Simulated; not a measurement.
# Cu on a Al(110) slab cut from the Fm-3m phase: a probe moved over the surface at fixed height

Aim: map the energy of Cu on a Al(110) slab cut from the Fm-3m phase (16 atoms of substrate and one adsorbate in a 2 × 2 cell) over two coordinates, and find its wells, ridges and stiffness.

Program: an electronic-structure code. Level of theory: DFT PBE+D3(BJ), scalar-relativistic, plane waves, PAW. These are calculated values, not measurements.

2 further runs of the same task are left out: 2 set aside as unsound or not needed.

### Step 1. The structure to begin with

Symmetry: Fm-3m, No. 225, cubic system. Conventional cell: a = 4.048 Å, b = 4.048 Å, c = 4.048 Å, α = 90.00°, β = 90.00°, γ = 90.00°. Al (site symmetry m-3m) has 12 Al at 2.86 Å as nearest neighbours.

As a file:

```
CELL_PARAMETERS angstrom
0.00000 2.02398 2.02398
2.02398 0.00000 2.02398
2.02398 2.02398 0.00000
ATOMIC_POSITIONS crystal
Al 0.00000 0.00000 0.00000
```

Source of the structure: the Crystallography Open Database.

### Step 2. A first look at the start

input.yaml reads:

```yaml
crystal:
  lattice:
    - [0.0, 2.02398, 2.02398]
    - [2.02398, 0.0, 2.02398]
    - [2.02398, 2.02398, 0.0]
  atoms:
    - { symbol: Al, position: [0.0, 0.0, 0.0] }
basis:
  ecutwfc: 420
kpoints:
  mp_grid: { grid: [8, 8, 8] }
hamiltonian:
  xc: pbe
  dispersion: d3bj
scf:
  occupations: { method: gaussian, width: 0.1 }
output:
  forces: true
  stress: true
  eigenvalues: true
```

Command:

```bash
dft run input.yaml --threads 1 --pin off --max-ram 3072MiB --backend cpu --events-out ev --progress --plain --runs-dir out
```

Output (excerpt; [...] marks lines left out):

```text
Warning: RAYON_NUM_THREADS=1 ignored (pool sized by the plan → 1); use --threads N
[...]
Pseudopotentials: kind: paw
Pseudopotential: Al, paw, valence charge 3, recommended cutoff 420 eV (normal), Al.paw
Functional definition: PBE
[...]
Crystal: 1 atoms, lattice volume = 16.582 Å³
Basis set: ecut = 420 eV, 331 PW (Γ), exchange–correlation on 40×40×40 points (8 copies of the dense FFT grid, shifted against one another)
Bands: 6, of which v1, the nominal top of the filled ones, is band 2 counted from 1 (1 counted from 0)
Symmetry: 48 space group operations
Space group: Fm-3m (ITA 225), of the structure as read, at distance tolerance 2.6e-5 Å
k-points: 29 of 512
[...]
SCF iter   1: F=—  HF=-537.832676 eV  |F-HF|=—  |Δ(HF+E_count)|=         —  Δρ=1.02e-3  dr2=1.50e-4  ethr=1.77e-3  ⟨swp⟩=4.9  Hψ=1478  notcnv=0
[...]
SCF iter   6: F=-537.832717 eV  HF=-537.832717 eV  |F-HF|=1.14e-13  |Δ(HF+E_count)|=  1.14e-13  Δρ=2.42e-8  dr2=1.09e-13  ethr=1.00e-12  ⟨swp⟩=2.1  Hψ=603  notcnv=0
[...]
SCF converged after 6 iterations
Free energy (F): -537.832717 eV
[...]
E sigma→0 (E₀):  -537.831158 eV
Entropy (-TS):   -0.003117 eV (-3.117 meV/atom)
Fermi energy:    7.950836 eV
[...]
--- Forces (eV/Å), atoms counted from 1 ---
  atom   1  Al    -0.00000000    -0.00000000     0.00000000
[...]
--- Stress (GPa, compression-positive) ---
       -3.683032      -0.000000       0.000000
       -0.000000      -3.683032       0.000000
       -0.000000       0.000000      -3.683032
  P = ⅓ Tr σ = -3.6830 GPa (-36.830 kbar)
--- Band table (eV; the first three rows and the last of 29) ---
  k-point 0: bands = ["-3.1990", "20.3892", "20.3892", "20.3892", "21.9449", "21.9449"]
[...]
```

It took 1.6 s on 1 thread of Intel Xeon Platinum 8488C (Sapphire Rapids), shared host; peak memory 0.29 GiB.

From the probe: pressure -3.7 GPa, largest force 0.00 eV/Å, gap on this mesh none (metal). The gap decides the next run's mesh: 18×18×18 points.

### Step 3. The relaxation

input.yaml, as its differences from that of step 2:

```diff
@@ -10,3 +10,3 @@
 kpoints:
-  mp_grid: { grid: [8, 8, 8] }
+  mp_grid: { grid: [18, 18, 18] }
 hamiltonian:
@@ -20 +20,6 @@
   eigenvalues: true
+relax:
+  adjacent_minimum: "off"
+  f_tol: 0.005
+  max_steps: 80
+  cell: { stress_tol: 0.05 }
```

Command:

```bash
dft run input.yaml --threads 1 --pin off --max-ram 3072MiB --backend cpu --events-out ev --progress --plain --runs-dir out
```

Output:

```text
Warning: RAYON_NUM_THREADS=1 ignored (pool sized by the plan → 1); use --threads N
Engine: dft, x86_64-unknown-linux-gnu
[... 3 set-up lines as earlier in the session ...]
  parameter kappa = 0.804
  parameter beta = 0.06672455060314922
  exchange = pbe_x(kappa = kappa, mu = beta*pi^2/3)
  correlation = pbe_c(beta = beta)
Crystal: 1 atoms, lattice volume = 16.582 Å³
Basis set: ecut = 420 eV, 331 PW (Γ), exchange–correlation on 40×40×40 points (8 copies of the dense FFT grid, shifted against one another)
Bands: 6, of which v1, the nominal top of the filled ones, is band 2 counted from 1 (1 counted from 0)
[... 2 set-up lines as earlier in the session ...]
k-points: 195 of 5832
Non-local potential: Al, projectors of the file, l = 0: 2, l = 1: 2, l = 2: 1
PAW form: soft (Blöchl's): semilocal exchange-correlation on the pseudo side does not see the compensation charge
PAW one-centre angular grid: Al, 110 points (default); XC on 64 Gauss nodes
Initial density: superposition of atomic densities (neutral atoms: chi_scale 0, normalization atom), corrected by the library's trained network
Initial wavefunctions: pseudopotential atomic-orbital guess
Functional: x = pbe(κ = 0.804, μ = 0.2195149727645171), c = pbe(β = 0.06672455060314922)
SCF iter   1: F=—  HF=-537.835640 eV  |F-HF|=—  |Δ(HF+E_count)|=         —  Δρ=4.58e-4  dr2=1.02e-5  ethr=1.77e-3  ⟨swp⟩=4.7  Hψ=9901  notcnv=0
preconditioner: auto → none  [metal: Δε(μ)=0.007 eV  Ē_g=13.142 eV  σ=0.100 eV  W_gap=0.04  n_scr=0 (ndim 8)  ℏωp=15.8 eV  f_vac=0.000  D(μ)=0.58/eV (n_scr^D=0)]
SCF iter   2: F=—  HF=-537.835684 eV  |F-HF|=—  |Δ(HF+E_count)|=   4.38e-5  Δρ=2.31e-4  dr2=2.41e-6  ethr=3.39e-7  ⟨swp⟩=2.0  Hψ=2988  notcnv=0
iter 3 did not close the SCF: its close was put off for the readings that it lacked (scf_convergence_deferred on its scf_iter line)
SCF iter   3: F=-537.835694 eV  HF=-537.835694 eV  |F-HF|=1.57e-9  |Δ(HF+E_count)|=   1.02e-5  Δρ=1.43e-5  dr2=3.11e-8  ethr=8.02e-8  ⟨swp⟩=2.0  Hψ=1367  notcnv=0
iter 4 did not close the SCF: its close was put off for the readings that it lacked (scf_convergence_deferred on its scf_iter line)
SCF iter   4: F=-537.835694 eV  HF=-537.835694 eV  |F-HF|=7.86e-10  |Δ(HF+E_count)|=  2.14e-11  Δρ=4.59e-6  dr2=3.66e-9  ethr=1.04e-9  ⟨swp⟩=1.0  Hψ=1077  notcnv=0
iter 5 did not close the SCF: its close was put off for the readings that it lacked (scf_convergence_deferred on its scf_iter line)
SCF iter   5: F=-537.835694 eV  HF=-537.835694 eV  |F-HF|=1.34e-11  |Δ(HF+E_count)|=  7.10e-10  Δρ=4.98e-7  dr2=4.79e-11  ethr=1.22e-10  ⟨swp⟩=1.0  Hψ=1077  notcnv=0
SCF iter   6: F=-537.835694 eV  HF=-537.835694 eV  |F-HF|=6.82e-13  |Δ(HF+E_count)|=  9.78e-12  Δρ=1.10e-7  dr2=2.35e-12  ethr=1.60e-12  ⟨swp⟩=2.1  Hψ=3881  notcnv=0
SCF 1 converged in 6 iterations: F = -537.835694 eV  dr2 = 2.35e-12
relax step   1: F+E_penalty+E_count = -537.83569415 eV  Δ(F+E_penalty+E_count) = +0.000e0 eV  max|allowed force component| = 0.000e0 eV/Å  Δτ_max = 0.0000 Å  P = -3.729 GPa  Ω = 16.582 Å³  (6 SCF iters, dr2 threshold 1.00e-7 eV, accepted)
Crystal: 1 atoms, lattice volume = 15.687 Å³
Initial density: handed on by an earlier stage of this run
Initial wavefunctions: those handed on with the density
iter 1 solved again at ethr=1.20e-5 eV; its pass at ethr=3.10e-3 eV (dr2=3.59e-4 eV) is discarded
SCF iter   1: F=—  HF=-537.845971 eV  |F-HF|=—  |Δ(HF+E_count)|=         —  Δρ=1.56e-3  dr2=3.73e-4  ethr=1.20e-5  ⟨swp⟩=1.2  Hψ=11643  notcnv=0
preconditioner: auto → none  [metal: Δε(μ)=0.022 eV  Ē_g=13.632 eV  σ=0.100 eV  W_gap=0.12  n_scr=0 (ndim 8)  ℏωp=16.2 eV  f_vac=0.000  D(μ)=0.58/eV (n_scr^D=0)]
SCF iter   2: F=—  HF=-537.845606 eV  |F-HF|=—  |Δ(HF+E_count)|=   3.65e-4  Δρ=7.70e-4  dr2=9.04e-5  ethr=1.20e-5  ⟨swp⟩=1.0  Hψ=1170  notcnv=0
SCF iter   3: F=—  HF=-537.845506 eV  |F-HF|=—  |Δ(HF+E_count)|=   1.00e-4  Δρ=8.75e-6  dr2=6.54e-9  ethr=3.33e-9  ⟨swp⟩=4.4  Hψ=6988  notcnv=0
SCF iter   4: F=-537.845506 eV  HF=-537.845506 eV  |F-HF|=2.36e-10  |Δ(HF+E_count)|=   1.05e-8  Δρ=1.29e-6  dr2=1.21e-10  ethr=2.18e-10  ⟨swp⟩=2.0  Hψ=3214  notcnv=0
SCF 2 converged in 4 iterations: F = -537.845506 eV  dr2 = 1.21e-10
relax step   2: F+E_penalty+E_count = -537.84550645 eV  Δ(F+E_penalty+E_count) = -9.812e-3 eV  max|allowed force component| = 0.000e0 eV/Å  Δτ_max = 0.0000 Å  P = +0.588 GPa  Ω = 15.687 Å³  energy of the carried Pulay correction = +4.090e-4 eV  (4 SCF iters, dr2 threshold 1.00e-7 eV, accepted)
Crystal: 1 atoms, lattice volume = 15.803 Å³
iter 1 solved again at ethr=2.19e-7 eV; its pass at ethr=3.10e-3 eV (dr2=6.56e-6 eV) is discarded
SCF iter   1: F=—  HF=-537.845639 eV  |F-HF|=—  |Δ(HF+E_count)|=         —  Δρ=2.15e-4  dr2=7.12e-6  ethr=2.19e-7  ⟨swp⟩=2.4  Hψ=10978  notcnv=0
preconditioner: auto → none  [metal: Δε(μ)=0.027 eV  Ē_g=13.567 eV  σ=0.100 eV  W_gap=0.15  n_scr=0 (ndim 8)  ℏωp=16.2 eV  f_vac=0.000  D(μ)=0.59/eV (n_scr^D=0)]
SCF iter   2: F=—  HF=-537.845647 eV  |F-HF|=—  |Δ(HF+E_count)|=   8.10e-6  Δρ=1.06e-4  dr2=1.72e-6  ethr=2.19e-7  ⟨swp⟩=1.0  Hψ=1170  notcnv=0
SCF iter   3: F=-537.845644 eV  HF=-537.845644 eV  |F-HF|=2.23e-10  |Δ(HF+E_count)|=   2.16e-6  Δρ=1.26e-6  dr2=1.35e-10  ethr=3.33e-9  ⟨swp⟩=3.0  Hψ=3674  notcnv=0
SCF 3 converged in 3 iterations: F = -537.845644 eV  dr2 = 1.35e-10
relax step   3: F+E_penalty+E_count = -537.84564444 eV  Δ(F+E_penalty+E_count) = -1.380e-4 eV  max|allowed force component| = 0.000e0 eV/Å  Δτ_max = 0.0000 Å  P = -0.053 GPa  Ω = 15.803 Å³  energy of the carried Pulay correction = +3.546e-4 eV  (3 SCF iters, dr2 threshold 1.00e-7 eV, accepted)
Crystal: 1 atoms, lattice volume = 15.794 Å³
iter 1 solved again at ethr=1.57e-9 eV; its pass at ethr=3.10e-3 eV (dr2=4.71e-8 eV) is discarded
SCF iter   1: F=—  HF=-537.845636 eV  |F-HF|=—  |Δ(HF+E_count)|=         —  Δρ=1.80e-5  dr2=5.12e-8  ethr=1.57e-9  ⟨swp⟩=2.3  Hψ=10980  notcnv=0
preconditioner: auto → none  [metal: Δε(μ)=0.027 eV  Ē_g=13.572 eV  σ=0.100 eV  W_gap=0.15  n_scr=0 (ndim 8)  ℏωp=16.2 eV  f_vac=0.000  D(μ)=0.59/eV (n_scr^D=0)]
SCF iter   2: F=—  HF=-537.845651 eV  |F-HF|=—  |Δ(HF+E_count)|=   1.49e-5  Δρ=8.75e-6  dr2=1.19e-8  ethr=1.57e-9  ⟨swp⟩=2.0  Hψ=1460  notcnv=0
SCF iter   3: F=-537.845651 eV  HF=-537.845651 eV  |F-HF|=5.91e-12  |Δ(HF+E_count)|=   1.51e-8  Δρ=2.68e-7  dr2=5.92e-12  ethr=2.33e-10  ⟨swp⟩=3.0  Hψ=2367  notcnv=0
SCF 4 converged in 3 iterations: F = -537.845651 eV  dr2 = 5.92e-12
relax step   4: F+E_penalty+E_count = -537.84565055 eV  Δ(F+E_penalty+E_count) = -6.111e-6 eV  max|allowed force component| = 0.000e0 eV/Å  Δτ_max = 0.0000 Å  P = -0.001 GPa  Ω = 15.794 Å³  energy of the carried Pulay correction = +3.591e-4 eV  (3 SCF iters, dr2 threshold 6.98e-9 eV, accepted)
Initial wavefunctions: pseudopotential atomic-orbital guess (no wavefunctions were taken with the density)
iter 1 solved again at ethr=2.58e-9 eV; its pass at ethr=3.10e-3 eV (dr2=7.74e-8 eV) is discarded
SCF iter   1: F=—  HF=-537.845340 eV  |F-HF|=—  |Δ(HF+E_count)|=         —  Δρ=3.70e-5  dr2=2.02e-8  ethr=2.58e-9  ⟨swp⟩=3.2  Hψ=13698  notcnv=0
SCF iter   2: F=—  HF=-537.845355 eV  |F-HF|=—  |Δ(HF+E_count)|=   1.52e-5  Δρ=1.89e-5  dr2=5.12e-9  ethr=6.73e-10  ⟨swp⟩=2.0  Hψ=1466  notcnv=0
SCF iter   3: F=—  HF=-537.845356 eV  |F-HF|=—  |Δ(HF+E_count)|=   5.99e-8  Δρ=5.77e-7  dr2=1.14e-11  ethr=1.71e-10  ⟨swp⟩=2.0  Hψ=1462  notcnv=0
SCF iter   4: F=-537.845356 eV  HF=-537.845356 eV  |F-HF|=5.68e-13  |Δ(HF+E_count)|=  4.52e-11  Δρ=7.34e-8  dr2=2.76e-13  ethr=1.00e-12  ⟨swp⟩=4.5  Hψ=3573  notcnv=0
SCF 5 converged in 4 iterations: F = -537.845356 eV  dr2 = 2.76e-13
relax step   5: F+E_penalty+E_count = -537.84535555 eV  Δ(F+E_penalty+E_count) = +2.950e-4 eV  max|allowed force component| = 0.000e0 eV/Å  Δτ_max = 0.0000 Å  P = -0.032 GPa  Ω = 15.794 Å³  stress off target by 3.20e-2 GPa  SCF on the basis re-selected at this cell (its energy is not comparable with the rows above)  (4 SCF iters)
basis re-selected at this cell: Δ(F+E_penalty+E_count) = +2.950e-4 eV, ΔP = -0.031 GPa vs the last step (what re-selecting the basis moved, of the pressure what is left beyond the Pulay correction that the steps carried, after the strain that the cell walked since its last selection, with what the two solves' SCF thresholds leave and, on support functions, any second-order correction that the steps lacked; it is no measure of the basis error at this ecutwfc). This SCF's stress stands 3.20e-2 GPa from its target on what of the cell is left free (relax.cell.stress_tol is 5.00e-2 GPa) and its largest allowed force component is 0.00e0 eV/Å (relax.f_tol is 5.00e-3 eV/Å): within both
SCF converged after 4 iterations
Free energy (F): -537.845356 eV
Harris-Foulkes:  -537.845356 eV  (|F-HF|=5.68e-13)
Internal energy: -537.842415 eV  (E = F + TS)
E sigma→0 (E₀):  -537.843885 eV
Entropy (-TS):   -0.002941 eV (-2.941 meV/atom)
Fermi energy:    8.400755 eV
--- Per-component energies (eV) ---
  E_band       = 11.593686
  E_kinetic    = 23.456313
  E_local      = 10.577609  (includes V_loc(G=0)·N_el)
  E_nonlocal   = 10.393334
  E_hartree    = 0.114301
  E_xc         = -40.021927
  E_vxc        = -29.336358  (∫ρ·V_xc dr)
  E_paw        = -467.414878  (= ΣΔE_a)
  E_vpaw       = -3.725811  (= ΣTr[D̂ρ^β])
  E_aug_tail   = -0.000002  (compensation charges beyond the density's cutoff)
  E_ewald      = -74.595082
  E_disp       = -0.352082  (pairwise vdW)
  E_smearing   = -0.002941  (= −TS)
  E_closure    = 0.000000  (closes the sum)
  Σ components = -537.845356   (vs F -537.845356, Δ=0.00e0)
--- Forces (eV/Å), atoms counted from 1 ---
  atom   1  Al    -0.00000000    -0.00000000     0.00000000
  max |Σ_I F_I| component: 4.62e-33 eV/Å
--- Stress (GPa, compression-positive) ---
       -0.032041       0.000000       0.000000
        0.000000      -0.032041       0.000000
        0.000000       0.000000      -0.032041
  P = ⅓ Tr σ = -0.0320 GPa (-0.320 kbar)
--- Band table (eV; the first three rows and the last of 195) ---
  k-point 0: bands = ["-3.0248", "21.1700", "21.1700", "21.1700", "23.1067", "23.1067"]
  k-point 1: bands = ["-2.9385", "19.7204", "20.9150", "20.9150", "23.4968", "23.4968"]
  k-point 2: bands = ["-2.6798", "17.4775", "20.4503", "20.4503", "23.6109", "24.3413"]
  k-point 194: bands = ["7.0604", "8.0061", "8.3489", "9.9580", "23.1859", "24.7567"]
--- Relaxed structure (4 steps of the walk, 4 accepted, 1 SCFs on fresh bases) ---
  F+E_penalty+E_count = -537.84535555 eV   max|allowed force component| = 0.000e0 eV/Å   (the final SCF, on the basis selected at the relaxed cell)
  cell:  # Å, volume = 15.7936 Å³
    - [8.152595252632945e-34, 1.9913628291623018, 1.9913628291623018]
    - [1.9913628291623018, 4.840603431250811e-34, 1.9913628291623018]
    - [1.9913628291623018, 1.9913628291623018, 7.643058049343393e-35]
  atoms:
    - { symbol: Al, position: [0.0, 0.0, 0.0] }
```

Wall time 8.2 s (1 thread of Intel Xeon Platinum 8488C (Sapphire Rapids), shared host); peak memory 0.35 GiB.

Relaxation path:

| step | energy from step 1 (eV/cell) | largest force component (eV/Å) | pressure (GPa) | volume (Å³) |
| --- | --- | --- | --- | --- |
| 1 | 0.0000 | 0.0000 | -3.73 | 16.58 |
| 2 | -0.0098 | 0.0000 | 0.59 | 15.69 |
| 3 | -0.0100 | 0.0000 | -0.05 | 15.80 |
| 4 | -0.0100 | 0.0000 | 0.00 | 15.79 |
| 5 | -0.0097 | 0.0000 | -0.03 | 15.79 |

Step 1 is the start. Step 5 repeats the geometry before it on a plane-wave basis chosen anew for that cell, so its energy need not be comparable with the rows above.

Lengths and angles in the start's conventional setting:

|  | before | after | change |
| --- | --- | --- | --- |
| a (Å) | 4.048 | 3.983 | -1.6 % |
| b (Å) | 4.048 | 3.983 | -1.6 % |
| c (Å) | 4.048 | 3.983 | -1.6 % |
| volume (Å³/atom) | 16.58 | 15.79 | -4.8 % |
| shortest distance (Å) | 2.862 | 2.816 | -1.6 % |
| space group (0.01 Å) | Fm-3m | Fm-3m | same |

Forces and stress were held to the start's 48 operations: a distortion of lower symmetry was not tested.

### Step 4. Clean slab, lower half held

The cell repeats along c, and a dipole correction in the vacuum removes the field between the copies.

input.yaml reads:

```yaml
crystal:
  lattice:
    - [2.8162123206, 0.0, 0.0]
    - [0.0, 3.9827256583, 0.0]
    - [0.0, 0.0, 18.2243184809]
  atoms:
    - { symbol: Al, position: [0.5, 0.5, 0.3841021549] }
    - { symbol: Al, position: [0.0, 0.0, 0.461367385] }
    - { symbol: Al, position: [0.5, 0.5, 0.538632615] }
    - { symbol: Al, position: [0.0, 0.0, 0.6158978451] }
basis:
  ecutwfc: 420
kpoints:
  mp_grid: { grid: [10, 7, 1] }
hamiltonian:
  xc: pbe
  dispersion: d3bj
scf:
  occupations: { method: gaussian, width: 0.1 }
output:
  forces: true
  eigenvalues: true
relax:
  adjacent_minimum: "off"
  f_tol: 0.03
  max_steps: 50
  constraints: [{ sites: [0, 1] }]
efield:
  axis: 3
  dipole_correction: true
  ramp_width: 0.04
```

Command:

```bash
dft run input.yaml --threads 1 --pin off --max-ram 3072MiB --backend cpu --events-out ev --progress --plain --runs-dir out
```

Output:

```text
[... 52 lines left out ...]
SCF 3 converged in 3 iterations: F = -2149.592637 eV  dr2 = 7.75e-9
relax step   3: F+E_penalty+E_count = -2149.59263707 eV  Δ(F+E_penalty+E_count) = -2.537e-8 eV  max|allowed force component| = 1.178e-2 eV/Å  Δτ_max = 0.0000 Å  (3 SCF iters, accepted)
SCF converged after 3 iterations
Free energy (F): -2149.592637 eV
Harris-Foulkes:  -2149.592637 eV  (|F-HF|=3.96e-9)
Internal energy: -2149.585465 eV  (E = F + TS)
E sigma→0 (E₀):  -2149.589051 eV
Entropy (-TS):   -0.007172 eV (-1.793 meV/atom)
Fermi energy:    -0.085613 eV
Dipole field:    D = 0.000238 V/Å  (p = 0.000268 e·Å, saw-weighted, corrected)
Work function:   Φ+ = 4.0195 eV   Φ− = 4.0238 eV
Levels:          The Fermi level and band energies are counted from a zero that moves with the ramp; work functions are not
--- Per-component energies (eV) ---
  E_band       = -49.869674
  E_kinetic    = 85.660396
  E_local      = -1594.479794  (includes V_loc(G=0)·N_el)
  E_nonlocal   = 42.319302
  E_hartree    = 771.263140
  E_xc         = -155.562908
  E_vxc        = -111.245848  (∫ρ·V_xc dr)
  E_paw        = -1869.317388  (= ΣΔE_a)
  E_vpaw       = -14.648582  (= ΣTr[D̂ρ^β])
  E_aug_tail   = -0.000008  (compensation charges beyond the density's cutoff)
  E_efield     = 0.000000  (sawtooth field / dipole correction)
  E_vefield    = -0.000049  (∫n·V_field dr)
  E_ewald      = 571.370784
  E_disp       = -0.838989  (pairwise vdW)
  E_smearing   = -0.007172  (= −TS)
  E_closure    = 0.000000  (closes the sum)
  Σ components = -2149.592637   (vs F -2149.592637, Δ=0.00e0)
--- Forces (eV/Å), atoms counted from 1 ---
  atom   1  Al     0.00000000     0.00000000     0.17216544
  atom   2  Al     0.00000000     0.00000000    -0.15717959
  atom   3  Al     0.00000000     0.00000000    -0.01178084
  atom   4  Al     0.00000000     0.00000000    -0.00318590
  max |Σ_I F_I| component: 1.91e-5 eV/Å
--- Band table (eV; the first three rows and the last of 24) ---
  k-point 0: bands = ["-10.5364", "-8.0826", "-4.7470", "-2.1981", "-1.6418", "-0.5966", "0.1169", "1.1621", "2.2167", "3.5940"]
  k-point 1: bands = ["-10.3480", "-7.9026", "-4.5974", "-3.9020", "-1.4865", "-1.4343", "1.3671", "1.5737", "2.2243", "3.7262"]
  k-point 2: bands = ["-9.7848", "-7.3829", "-5.8323", "-4.3190", "-3.0951", "-1.3541", "0.7710", "1.9151", "3.7854", "4.2896"]
  k-point 23: bands = ["-4.3850", "-4.3686", "-3.1173", "-3.0716", "-2.0269", "-2.0123", "-0.5272", "-0.4901", "1.4118", "1.4195"]
--- Relaxed structure (3 steps of the walk, 3 accepted, 0 SCFs on fresh bases) ---
  F+E_penalty+E_count = -2149.59263707 eV   max|allowed force component| = 1.178e-2 eV/Å
  atoms:
    - { symbol: Al, position: [0.5, 0.5, 0.3841021549] }
    - { symbol: Al, position: [0.0, 0.0, 0.4613673850000001] }
    - { symbol: Al, position: [0.5, 0.5, 0.5421508203969101] }
    - { symbol: Al, position: [0.0, 0.0, 0.61617399352081] }
```

It took 14 s on 1 thread of Intel Xeon Platinum 8488C (Sapphire Rapids), shared host; peak memory 0.43 GiB.

Over 3 steps the energy fell by 0.008 eV, and no atom moved more than 0.06 Å.

Atoms 1, 2, counted from 1, stay fixed.

Read from this run: work function 4.02 eV.

Plane-averaged electrostatic potential energy of an electron across the slab, counted from the Fermi level:

(z (Å), V (eV)): (1.17, 4.02), (1.46, 4.02), (1.75, 4.02), (2.04, 4.02), (2.33, 4.02), (2.92, 4.02), (3.21, 4.02), (3.50, 4.02), (3.79, 4.01), (4.08, 4.00), (4.37, 3.97), (4.67, 3.91), (4.96, 3.79), (5.54, 3.08), (5.83, 2.15), (6.12, 0.35), (6.41, -2.13), (6.71, -3.37), (7.00, -3.91), (7.29, -4.62), (7.58, -5.44), (8.16, -4.64), (8.46, -4.35), (8.75, -4.64), (9.04, -5.05), (9.33, -4.97), (9.62, -4.56), (9.91, -4.49), (10.21, -5.12), (10.79, -5.48), (11.08, -4.43), (11.37, -3.73), (11.66, -2.97), (11.96, -1.00), (12.25, 1.37), (12.54, 2.67), (12.83, 3.35), (13.41, 3.86), (13.70, 3.94), (14.00, 3.98), (14.29, 4.00), (14.58, 4.01), (14.87, 4.02), (15.16, 4.02), (15.45, 4.02), (16.04, 4.02), (16.33, 4.02), (16.62, 4.02), (16.91, 4.02), (17.20, 4.02)

(Continued in part 2 of 4.)
